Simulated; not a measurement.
# ZnS (Wurtzite-2H): a point defect seen from the nuclei (N on an S site), part 2 of 3

How do the nuclei near a point defect see it? The defect is N on an S site in ZnS (Wurtzite-2H) (cell charge -1), first unrelaxed. The cell is a supercell built from a structure deposited in the COD. Planned: a single point, then a relaxation, then a check of width with method.

DFT, PBE, plane-wave PAW, default files, scalar-relativistic, as far as a step names no other. Earlier steps stand in the parts before.

## 3. Ions relaxed

input.yaml, as its differences from that of step 2:

```diff
@@ -53 +53,4 @@
     contact_densities: true
+relax:
+  f_tol: 0.03
+  max_steps: 40
```

Run with:

```bash
dft run input.yaml --threads 1 --pin off --max-ram 3072MiB --backend cpu --events-out ev --progress --plain --runs-dir out
```

Log:

```text
Warning: output.stress: scf.convergence.dr2_threshold = 1e-7 eV (the SCF's general default) is looser than the 3.2e-9 eV advised for a printed stress (1e-10 eV for each atom of the cell: 32). What an SCF threshold leaves in a stress goes as its square root, and in the free energy as the threshold itself, and one threshold admits the most on a small cell: of the crystals measured, under no hybrid functional and no lock of the moments, on runs that ended without the residual-converged pass, on stresses that held no estimate of that error, the worst erred by over 100 MPa in a component at 1e-7 eV an atom and by under 5 at 1e-10. Every solve of this run answers to scf.convergence.dr2_threshold, and the tensor of one is reported: a single SCF on the reported geometry and on this run's grids (its basis.xc_grid and basis.ecutrho_ratio typed), with scf.convergence.dr2_threshold at 3.2e-9 eV or tighter, prints it and tightens no other solve. Else set scf.convergence.dr2_threshold to 3.2e-9 eV or tighter. The threshold is an SCF's pass mark: one that does not reach it within its budget of iterations ends unconverged, or closes short of it on a stop that the run arms, and scf.convergence.dr2_threshold's page says what that costs each kind of run
Warning: RAYON_NUM_THREADS=1 ignored (pool sized by the plan → 1); use --threads N
Engine: dft, x86_64-unknown-linux-gnu
Pseudopotentials: kind: paw
Pseudopotential: Zn, paw, valence charge 12, recommended cutoff 420 eV (normal), Zn.paw
Pseudopotential: N, paw, valence charge 5, recommended cutoff 420 eV (normal), N.paw
Pseudopotential: S, paw, valence charge 6, recommended cutoff 420 eV (normal), S.paw
Functional definition: PBE
  parameter kappa = 0.804
  parameter beta = 0.06672455060314922
  exchange = pbe_x(kappa = kappa, mu = beta*pi^2/3)
  correlation = pbe_c(beta = beta)
Crystal: 32 atoms, lattice volume = 627.286 Å³
Basis set: ecut = 420 eV, 12287 PW (Γ), exchange–correlation on 108×108×180 points (8 copies of the dense FFT grid, shifted against one another)
Bands: 176, of which v1, the nominal top of the filled ones, is band 144 counted from 1 (143 counted from 0)
Symmetry: 6 space group operations
Space group: P3m1 (ITA 156), of the structure as read, at distance tolerance 8.6e-5 Å
k-points: 6 of 18 (time reversal used)
Non-local potential: Zn, projectors of the file, l = 0: 2, l = 1: 2, l = 2: 3, l = 3: 1
Non-local potential: N, projectors of the file, l = 0: 2, l = 1: 2, l = 2: 1
Non-local potential: S, projectors of the file, l = 0: 2, l = 1: 2, l = 2: 2
PAW form: soft (Blöchl's): semilocal exchange-correlation on the pseudo side does not see the compensation charge
PAW one-centre angular grid: Zn, 590 points (default); XC on 64 Gauss nodes
PAW one-centre angular grid: N, 110 points (default); XC on 64 Gauss nodes
PAW one-centre angular grid: S, 110 points (default); XC on 64 Gauss nodes
Initial density: superposition of atomic densities (neutral atoms scaled as one to the charged cell's electrons: chi_scale 0, normalization atom), corrected by the library's trained network
Initial wavefunctions: pseudopotential atomic-orbital guess
Functional: x = pbe(κ = 0.804, μ = 0.2195149727645171), c = pbe(β = 0.06672455060314922)
SCF iter   1: F=—  HF=-67034.728209 eV  |F-HF|=—  |Δ(HF+E_count)|=         —  Δρ=1.73e-2  dr2=1.88e0  ethr=1.77e-3  ⟨swp⟩=6.7  Hψ=4514  notcnv=0  defer=48
preconditioner: auto → Resta (q_TF=auto, 2.396 Å⁻¹)  ε∞=7.0  [insulator: Δε(μ)=1.330 eV  Ē_g=10.311 eV  σ=0.010 eV  W_gap=1.00  n_scr=134 (ndim 8)  ℏωp=25.2 eV  f_vac=0.042  D(μ)=0.00/eV (n_scr^D=0)  ε∞_Penn≈7.0]
SCF iter   2: F=—  HF=-67034.317169 eV  |F-HF|=—  |Δ(HF+E_count)|=   4.11e-1  Δρ=5.53e-3  dr2=2.10e-1  ethr=6.51e-4  ⟨swp⟩=2.0  Hψ=2024  notcnv=0  defer=160
SCF iter   3: F=—  HF=-67034.227296 eV  |F-HF|=—  |Δ(HF+E_count)|=   8.99e-2  Δρ=2.61e-3  dr2=1.09e-1  ethr=7.28e-5  ⟨swp⟩=2.0  Hψ=2024  notcnv=0  defer=160
SCF iter   4: F=—  HF=-67034.201017 eV  |F-HF|=—  |Δ(HF+E_count)|=   2.63e-2  Δρ=1.22e-3  dr2=1.88e-2  ethr=3.78e-5  ⟨swp⟩=2.7  Hψ=1642  notcnv=0  defer=160
SCF iter   5: F=—  HF=-67034.200830 eV  |F-HF|=—  |Δ(HF+E_count)|=   1.86e-4  Δρ=1.40e-3  dr2=1.45e-2  ethr=6.54e-6  ⟨swp⟩=2.0  Hψ=2023  notcnv=0  defer=161
SCF iter   6: F=—  HF=-67034.197724 eV  |F-HF|=—  |Δ(HF+E_count)|=   3.11e-3  Δρ=1.81e-4  dr2=4.82e-4  ethr=5.04e-6  ⟨swp⟩=2.2  Hψ=1701  notcnv=0  defer=161
SCF iter   7: F=—  HF=-67034.197963 eV  |F-HF|=—  |Δ(HF+E_count)|=   2.39e-4  Δρ=8.43e-5  dr2=6.10e-5  ethr=1.67e-7  ⟨swp⟩=2.0  Hψ=1717  notcnv=0  defer=161
SCF iter   8: F=—  HF=-67034.198000 eV  |F-HF|=—  |Δ(HF+E_count)|=   3.72e-5  Δρ=7.28e-5  dr2=1.89e-5  ethr=7.81e-9  ⟨swp⟩=4.2  Hψ=3675  notcnv=0
SCF iter   9: F=-67034.197993 eV  HF=-67034.197993 eV  |F-HF|=4.45e-7  |Δ(HF+E_count)|=   7.38e-6  Δρ=1.92e-5  dr2=3.66e-6  ethr=6.56e-9  ⟨swp⟩=4.2  Hψ=3546  notcnv=0
SCF 1 converged in 9 iterations: F = -67034.197993 eV  dr2 = 3.66e-6
relax step   1: F+E_penalty+E_count = -67034.19799346 eV  Δ(F+E_penalty+E_count) = +0.000e0 eV  max|allowed force component| = 2.607e0 eV/Å  Δτ_max = 0.0000 Å  (9 SCF iters, dr2 threshold 2.25e-5 eV, accepted)
Initial density: handed on by an earlier stage of this run
Initial wavefunctions: those handed on with the density
iter 1 solved again at ethr=6.91e-5 eV; its pass at ethr=3.10e-3 eV (dr2=1.99e-1 eV) is discarded
SCF iter   1: F=—  HF=-67035.829555 eV  |F-HF|=—  |Δ(HF+E_count)|=         —  Δρ=6.59e-3  dr2=1.99e-1  ethr=6.91e-5  ⟨swp⟩=1.2  Hψ=4141  notcnv=0  defer=159
preconditioner: auto → Resta (q_TF=auto, 2.396 Å⁻¹)  ε∞=6.7  [insulator: Δε(μ)=1.324 eV  Ē_g=10.570 eV  σ=0.010 eV  W_gap=1.00  n_scr=134 (ndim 8)  ℏωp=25.2 eV  f_vac=0.038  D(μ)=0.00/eV (n_scr^D=0)  ε∞_Penn≈6.7]
SCF iter   2: F=—  HF=-67035.790589 eV  |F-HF|=—  |Δ(HF+E_count)|=   3.90e-2  Δρ=3.05e-3  dr2=7.80e-2  ethr=6.90e-5  ⟨swp⟩=2.0  Hψ=1704  notcnv=0  defer=159
SCF iter   3: F=—  HF=-67035.777480 eV  |F-HF|=—  |Δ(HF+E_count)|=   1.31e-2  Δρ=1.99e-3  dr2=2.57e-2  ethr=2.71e-5  ⟨swp⟩=2.2  Hψ=1566  notcnv=0  defer=159
SCF iter   4: F=—  HF=-67035.770678 eV  |F-HF|=—  |Δ(HF+E_count)|=   6.80e-3  Δρ=5.23e-4  dr2=4.26e-3  ethr=8.91e-6  ⟨swp⟩=2.2  Hψ=2027  notcnv=0  defer=159
SCF iter   5: F=—  HF=-67035.770243 eV  |F-HF|=—  |Δ(HF+E_count)|=   4.35e-4  Δρ=1.95e-4  dr2=2.79e-4  ethr=1.48e-6  ⟨swp⟩=2.0  Hψ=1726  notcnv=0  defer=159
SCF iter   6: F=—  HF=-67035.770348 eV  |F-HF|=—  |Δ(HF+E_count)|=   1.04e-4  Δρ=1.75e-4  dr2=1.83e-4  ethr=9.67e-8  ⟨swp⟩=2.0  Hψ=1671  notcnv=0  defer=159
SCF iter   7: F=-67035.770310 eV  HF=-67035.770323 eV  |F-HF|=1.24e-5  |Δ(HF+E_count)|=   2.53e-5  Δρ=6.62e-5  dr2=3.29e-5  ethr=3.47e-8  ⟨swp⟩=2.0  Hψ=3615  notcnv=0
SCF 2 converged in 7 iterations: F = -67035.770310 eV  dr2 = 3.29e-5
relax step   2: F+E_penalty+E_count = -67035.77031018 eV  Δ(F+E_penalty+E_count) = -1.572e0 eV  max|allowed force component| = 1.897e0 eV/Å  Δτ_max = 0.1949 Å  (7 SCF iters, dr2 threshold 1.00e-4 eV, accepted)
SCF iter   1: F=—  HF=-67036.360731 eV  |F-HF|=—  |Δ(HF+E_count)|=         —  Δρ=5.24e-3  dr2=1.21e-1  ethr=4.96e-4  ⟨swp⟩=5.0  Hψ=3452  notcnv=0  defer=102
preconditioner: auto → Resta (q_TF=auto, 2.396 Å⁻¹)  ε∞=6.7  [insulator: Δε(μ)=1.690 eV  Ē_g=10.555 eV  σ=0.010 eV  W_gap=1.00  n_scr=134 (ndim 8)  ℏωp=25.2 eV  f_vac=0.037  D(μ)=0.00/eV (n_scr^D=0)  ε∞_Penn≈6.7]
SCF iter   2: F=—  HF=-67036.339531 eV  |F-HF|=—  |Δ(HF+E_count)|=   2.12e-2  Δρ=2.58e-3  dr2=4.29e-2  ethr=4.21e-5  ⟨swp⟩=2.0  Hψ=2022  notcnv=0  defer=162
SCF iter   3: F=—  HF=-67036.333825 eV  |F-HF|=—  |Δ(HF+E_count)|=   5.71e-3  Δρ=1.45e-3  dr2=1.34e-2  ethr=1.49e-5  ⟨swp⟩=3.0  Hψ=1598  notcnv=0  defer=162
SCF iter   4: F=—  HF=-67036.330480 eV  |F-HF|=—  |Δ(HF+E_count)|=   3.35e-3  Δρ=3.84e-4  dr2=1.99e-3  ethr=4.65e-6  ⟨swp⟩=2.0  Hψ=1901  notcnv=0  defer=162
SCF iter   5: F=—  HF=-67036.330318 eV  |F-HF|=—  |Δ(HF+E_count)|=   1.62e-4  Δρ=2.64e-4  dr2=4.65e-4  ethr=6.90e-7  ⟨swp⟩=2.0  Hψ=1727  notcnv=0  defer=162
SCF iter   6: F=—  HF=-67036.330209 eV  |F-HF|=—  |Δ(HF+E_count)|=   1.09e-4  Δρ=8.97e-5  dr2=5.70e-5  ethr=1.62e-7  ⟨swp⟩=2.0  Hψ=1788  notcnv=0  defer=162
SCF iter   7: F=-67036.330244 eV  HF=-67036.330240 eV  |F-HF|=3.81e-6  |Δ(HF+E_count)|=   3.17e-5  Δρ=2.56e-5  dr2=6.47e-6  ethr=1.98e-8  ⟨swp⟩=3.0  Hψ=2808  notcnv=0
SCF 3 converged in 7 iterations: F = -67036.330244 eV  dr2 = 6.47e-6
relax step   3: F+E_penalty+E_count = -67036.33024429 eV  Δ(F+E_penalty+E_count) = -5.599e-1 eV  max|allowed force component| = 1.065e0 eV/Å  Δτ_max = 0.2000 Å  (7 SCF iters, dr2 threshold 1.00e-4 eV, accepted)
[... 9 lines left out ...]
relax step   4: F+E_penalty+E_count = -67036.51663602 eV  Δ(F+E_penalty+E_count) = -1.864e-1 eV  max|allowed force component| = 9.523e-1 eV/Å  Δτ_max = 0.1380 Å  (7 SCF iters, dr2 threshold 1.00e-4 eV, accepted)
[... 8 lines left out ...]
relax step   5: F+E_penalty+E_count = -67036.56667674 eV  Δ(F+E_penalty+E_count) = -5.004e-2 eV  max|allowed force component| = 8.329e-2 eV/Å  Δτ_max = 0.0636 Å  (6 SCF iters, dr2 threshold 1.00e-4 eV, accepted)
SCF iter   1: F=—  HF=-67036.569446 eV  |F-HF|=—  |Δ(HF+E_count)|=         —  Δρ=4.11e-4  dr2=7.58e-4  ethr=3.67e-6  ⟨swp⟩=3.5  Hψ=2202  notcnv=0  defer=158
preconditioner: auto → Resta (q_TF=auto, 2.396 Å⁻¹)  ε∞=6.7  [insulator: Δε(μ)=1.824 eV  Ē_g=10.564 eV  σ=0.010 eV  W_gap=1.00  n_scr=134 (ndim 8)  ℏωp=25.2 eV  f_vac=0.037  D(μ)=0.00/eV (n_scr^D=0)  ε∞_Penn≈6.7]
SCF iter   2: F=—  HF=-67036.569333 eV  |F-HF|=—  |Δ(HF+E_count)|=   1.13e-4  Δρ=2.05e-4  dr2=2.32e-4  ethr=2.63e-7  ⟨swp⟩=2.0  Hψ=1810  notcnv=0  defer=158
SCF iter   3: F=—  HF=-67036.569306 eV  |F-HF|=—  |Δ(HF+E_count)|=   2.74e-5  Δρ=1.04e-4  dr2=6.25e-5  ethr=8.05e-8  ⟨swp⟩=2.0  Hψ=1739  notcnv=0  defer=158
SCF iter   4: F=—  HF=-67036.569050 eV  |F-HF|=—  |Δ(HF+E_count)|=   2.55e-4  Δρ=2.71e-5  dr2=7.87e-6  ethr=2.17e-8  ⟨swp⟩=2.0  Hψ=1762  notcnv=0  defer=158
SCF iter   5: F=—  HF=-67036.569049 eV  |F-HF|=—  |Δ(HF+E_count)|=   9.74e-7  Δρ=1.71e-5  dr2=2.51e-6  ethr=2.73e-9  ⟨swp⟩=2.0  Hψ=1762  notcnv=0  defer=158
SCF iter   6: F=—  HF=-67036.569049 eV  |F-HF|=—  |Δ(HF+E_count)|=   5.89e-7  Δρ=5.70e-6  dr2=2.61e-7  ethr=8.73e-10  ⟨swp⟩=2.0  Hψ=1761  notcnv=0  defer=158
SCF iter   7: F=-67036.569049 eV  HF=-67036.569049 eV  |F-HF|=4.57e-9  |Δ(HF+E_count)|=   9.04e-8  Δρ=1.68e-6  dr2=2.62e-8  ethr=3.47e-11  ⟨swp⟩=3.8  Hψ=3009  notcnv=0
SCF 6 converged in 7 iterations: F = -67036.569049 eV  dr2 = 2.62e-8
relax step   6: F+E_penalty+E_count = -67036.56904892 eV  Δ(F+E_penalty+E_count) = -2.372e-3 eV  max|allowed force component| = 1.398e-2 eV/Å  Δτ_max = 0.0082 Å  (7 SCF iters, accepted)
NSCF: frozen V_eff on 6 k-points
the band table was solved once a step of the walk had ended and its energy, with any forces and stress, was formed, with the checks that follow a solve (4415 applications of the Hamiltonian). They found nothing against the state; the energy, forces and stress were not computed again (output.eigenvalues in the input reference)
SCF converged after 7 iterations
Free energy (F): -67036.569049 eV
Harris-Foulkes:  -67036.569049 eV  (|F-HF|=4.57e-9)
Internal energy: -67036.569049 eV  (E = F + TS)
E sigma→0 (E₀):  -67036.569049 eV
Fermi energy:    6.738623 eV
--- Per-component energies (eV) ---
[... 15 lines left out ...]
--- Forces (eV/Å), atoms counted from 1 ---
  atom   1  Zn     0.00000000    -0.00000000     0.01025088
  atom   2  Zn     0.00000000    -0.00000000    -0.00025264
  atom   3  Zn    -0.00627737    -0.00362424    -0.01041378
  atom   4  Zn    -0.00285510    -0.00164839     0.01164362
  atom   5  Zn     0.00000000     0.00724848    -0.01041378
  atom   6  Zn     0.00000000     0.00329678     0.01164362
[... 26 lines left out ...]
  max |Σ_I F_I| component: 1.99e-5 eV/Å
--- Stress (GPa, compression-positive) ---
       -0.025243       0.000000       0.000000
        0.000000      -0.025243      -0.000000
        0.000000      -0.000000       0.288865
  P = ⅓ Tr σ = 0.0795 GPa (0.795 kbar)
--- PAW observables at the nuclei: V_zz in 10²¹ V/m², potentials from the cell's mean, atoms counted from 1 ---
  atom   1  Zn V_zz =    -8.273801   η = 0.0000   by run symmetry: allowed   C_q = -24.4073 MHz
            electrostatic potential = -3941.825736 V   contact ρ = 166604.361386 e/Å³
  atom   2  Zn V_zz =    +0.316254   η = 0.0000   by run symmetry: allowed   C_q = +0.9329 MHz
            electrostatic potential = -3941.418810 V   contact ρ = 166604.287964 e/Å³
  atom   3  Zn V_zz =    -1.155931   η = 0.7477   by run symmetry: allowed   C_q = -3.4099 MHz
            electrostatic potential = -3941.474247 V   contact ρ = 166604.182163 e/Å³
  atom   4  Zn V_zz =    +1.213828   η = 0.4739   by run symmetry: allowed   C_q = +3.5807 MHz
            electrostatic potential = -3941.355728 V   contact ρ = 166603.829458 e/Å³
  atom   5  Zn V_zz =    -1.155931   η = 0.7477   by run symmetry: allowed   C_q = -3.4099 MHz
            electrostatic potential = -3941.474247 V   contact ρ = 166604.182162 e/Å³
  atom   6  Zn V_zz =    +1.213828   η = 0.4739   by run symmetry: allowed   C_q = +3.5807 MHz
            electrostatic potential = -3941.355728 V   contact ρ = 166603.829456 e/Å³
  atom   7  Zn V_zz =    -1.155931   η = 0.7477   by run symmetry: allowed   C_q = -3.4099 MHz
            electrostatic potential = -3941.474247 V   contact ρ = 166604.182163 e/Å³
  atom   8  Zn V_zz =    +1.213828   η = 0.4739   by run symmetry: allowed   C_q = +3.5807 MHz
            electrostatic potential = -3941.355728 V   contact ρ = 166603.829458 e/Å³
  atom   9  Zn V_zz =    -7.997055   η = 0.0218   by run symmetry: allowed   C_q = -23.5909 MHz
            electrostatic potential = -3941.871416 V   contact ρ = 166603.613133 e/Å³
  atom  10  Zn V_zz =    -0.828500   η = 0.6106   by run symmetry: allowed   C_q = -2.4440 MHz
            electrostatic potential = -3941.281601 V   contact ρ = 166603.902810 e/Å³
  atom  11  Zn V_zz =    -7.997055   η = 0.0218   by run symmetry: allowed   C_q = -23.5909 MHz
            electrostatic potential = -3941.871416 V   contact ρ = 166603.613133 e/Å³
  atom  12  Zn V_zz =    -0.828500   η = 0.6106   by run symmetry: allowed   C_q = -2.4440 MHz
            electrostatic potential = -3941.281601 V   contact ρ = 166603.902811 e/Å³
  atom  13  Zn V_zz =    -7.997055   η = 0.0218   by run symmetry: allowed   C_q = -23.5909 MHz
            electrostatic potential = -3941.871416 V   contact ρ = 166603.613133 e/Å³
  atom  14  Zn V_zz =    -0.828500   η = 0.6106   by run symmetry: allowed   C_q = -2.4440 MHz
            electrostatic potential = -3941.281601 V   contact ρ = 166603.902810 e/Å³
  atom  15  Zn V_zz =    +2.321216   η = 0.0000   by run symmetry: allowed   C_q = +6.8475 MHz
            electrostatic potential = -3941.589308 V   contact ρ = 166604.336731 e/Å³
  atom  16  Zn V_zz =    -0.358311   η = 0.0000   by run symmetry: allowed   C_q = -1.0570 MHz
            electrostatic potential = -3941.287235 V   contact ρ = 166603.947879 e/Å³
  atom  17  N  V_zz =    -0.250237   η = 0.0000   by run symmetry: allowed   C_q = -0.1237 MHz
            electrostatic potential = -513.858888 V   contact ρ = 1414.520014 e/Å³
  atom  18  S  V_zz =    +0.162741   η = 0.0000   by run symmetry: allowed   C_q = -0.2731 MHz
            electrostatic potential = -1632.814476 V   contact ρ = 19765.068848 e/Å³
  atom  19  S  V_zz =    -1.926706   η = 0.2430   by run symmetry: allowed   C_q = +3.2332 MHz
            electrostatic potential = -1633.153339 V   contact ρ = 19765.780993 e/Å³
  atom  20  S  V_zz =    +0.406962   η = 0.0688   by run symmetry: allowed   C_q = -0.6829 MHz
            electrostatic potential = -1632.789538 V   contact ρ = 19765.301001 e/Å³
  atom  21  S  V_zz =    -1.926706   η = 0.2430   by run symmetry: allowed   C_q = +3.2332 MHz
            electrostatic potential = -1633.153339 V   contact ρ = 19765.780993 e/Å³
  atom  22  S  V_zz =    +0.406962   η = 0.0688   by run symmetry: allowed   C_q = -0.6829 MHz
            electrostatic potential = -1632.789538 V   contact ρ = 19765.301001 e/Å³
  atom  23  S  V_zz =    -1.926706   η = 0.2430   by run symmetry: allowed   C_q = +3.2332 MHz
            electrostatic potential = -1633.153339 V   contact ρ = 19765.780993 e/Å³
  atom  24  S  V_zz =    +0.406962   η = 0.0688   by run symmetry: allowed   C_q = -0.6829 MHz
            electrostatic potential = -1632.789538 V   contact ρ = 19765.301001 e/Å³
  atom  25  S  V_zz =    -1.480497   η = 0.4011   by run symmetry: allowed   C_q = +2.4844 MHz
            electrostatic potential = -1632.977766 V   contact ρ = 19765.408090 e/Å³
  atom  26  S  V_zz =    +1.803801   η = 0.9039   by run symmetry: allowed   C_q = -3.0269 MHz
            electrostatic potential = -1632.955659 V   contact ρ = 19765.415296 e/Å³
  atom  27  S  V_zz =    -1.480497   η = 0.4011   by run symmetry: allowed   C_q = +2.4844 MHz
            electrostatic potential = -1632.977766 V   contact ρ = 19765.408090 e/Å³
  atom  28  S  V_zz =    +1.803801   η = 0.9039   by run symmetry: allowed   C_q = -3.0269 MHz
            electrostatic potential = -1632.955659 V   contact ρ = 19765.415296 e/Å³
  atom  29  S  V_zz =    -1.480497   η = 0.4011   by run symmetry: allowed   C_q = +2.4844 MHz
            electrostatic potential = -1632.977766 V   contact ρ = 19765.408090 e/Å³
  atom  30  S  V_zz =    +1.803801   η = 0.9039   by run symmetry: allowed   C_q = -3.0269 MHz
            electrostatic potential = -1632.955659 V   contact ρ = 19765.415296 e/Å³
  atom  31  S  V_zz =    -0.685757   η = 0.0000   by run symmetry: allowed   C_q = +1.1508 MHz
            electrostatic potential = -1632.936932 V   contact ρ = 19765.205944 e/Å³
  atom  32  S  V_zz =    +0.982495   η = 0.0000   by run symmetry: allowed   C_q = -1.6487 MHz
            electrostatic potential = -1632.917693 V   contact ρ = 19765.213552 e/Å³
--- Band table (eV; the first three rows and the last of 6) ---
[... 4 lines left out ...]
--- Relaxed structure (6 steps of the walk, 6 accepted, 0 SCFs on fresh bases) ---
  F+E_penalty+E_count = -67036.56904892 eV   max|allowed force component| = 1.398e-2 eV/Å
  atoms:
[... 32 lines left out ...]
--- Löwdin populations: 32 sites ---
  site symbol       q [e]
[... 32 lines left out ...]
  spilling = 0.011080 (of n_electrons = 288.000000)
```

Run time: 5.6 min. Hardware: 1 thread of an x86-64 CPU, shared host; peak memory 1.4 GiB.

Relaxation path:

```
step  energy change (eV)  largest force component (eV/Å)
   1              0.0000                           2.607
   2             -1.5723                           1.897
   3             -2.1323                           1.065
   4             -2.3186                           0.952
   5             -2.3687                           0.083
   6             -2.3711                           0.014
```

Atom 1 (Zn) moved farthest, 0.410 Å; the mean move was 0.091 Å.

The run ends with gap on the mesh 1.83 eV, largest force 0.019 eV/Å, pressure 0.1 GPa.

Beside the values of step 2 (V_zz in 10²¹ V/m²; 10 of 16 rows, with the four largest changes of size):

```
site       atoms  V_zz, PBE  V_zz, PBE relaxed  η, PBE  η, PBE relaxed
   N          17       0.47              -0.25    0.00            0.00
 Zn9   9, 11, 13       2.76              -8.00    0.27            0.02
 Zn1           1       0.28              -8.27    0.00            0.00
 S19  19, 21, 23      -1.55              -1.93    0.33            0.24
 S25  25, 27, 29      -1.94              -1.48    0.20            0.40
 S26  26, 28, 30      -0.92               1.80    0.25            0.90
 Zn2           2       2.17               0.32    0.00            0.00
Zn15          15       2.78               2.32    0.00            0.00
 Zn3     3, 5, 7       1.27              -1.16    0.21            0.75
Zn16          16       1.50              -0.36    0.00            0.00
```

Like atoms gathered into sites: 11 of 16, those nearest the defect, the farthest of each element and the two largest gradients.

```
site       atoms  distance from the defect (Å)  V_zz (10²¹ V/m²)     η     C_Q (MHz)
   N          17                          0.00             -0.25  0.00  -0.124 (¹⁴N)
 Zn1           1                          1.97             -8.27  0.00  -24.4 (⁶⁷Zn)
 Zn9   9, 11, 13                          1.98             -8.00  0.02  -23.6 (⁶⁷Zn)
 S25  25, 27, 29                          3.75             -1.48  0.40    2.48 (³³S)
 S26  26, 28, 30                          3.76              1.80  0.90   -3.03 (³³S)
 S19  19, 21, 23                          3.81             -1.93  0.24    3.23 (³³S)
 Zn2           2                          3.90              0.32  0.00  0.933 (⁶⁷Zn)
 Zn3     3, 5, 7                          4.45             -1.16  0.75  -3.41 (⁶⁷Zn)
Zn15          15                          4.45              2.32  0.00   6.85 (⁶⁷Zn)
Zn16          16                          7.02             -0.36  0.00  -1.06 (⁶⁷Zn)
 S20  20, 22, 24                          7.29              0.41  0.07  -0.683 (³³S)
```

Direction of the V_zz axis (Cartesian unit vector):

```
site  atom      x      y     z
 Zn1     1   0.00   0.00  1.00
 Zn2     2   0.00   0.00  1.00
 Zn3     3  -0.03  -0.02  1.00
 Zn4     4   0.08   0.05  1.00
 Zn9     9   0.83  -0.48  0.30
Zn10    10  -0.16   0.09  0.98
Zn15    15   0.00   0.00  1.00
Zn16    16   0.00   0.00  1.00
   N    17   0.00   0.00  1.00
 S18    18   0.00   0.00  1.00
```

The sizes of the gradients above 0.15 moved by 55 % in the median, over a factor of two at the site that moves most (small gradients counted from 0.15; Zn1, 0.28 to -8.27), with a change of sign at N, Zn9, Zn1 and others.

[end of part 2 of 3]
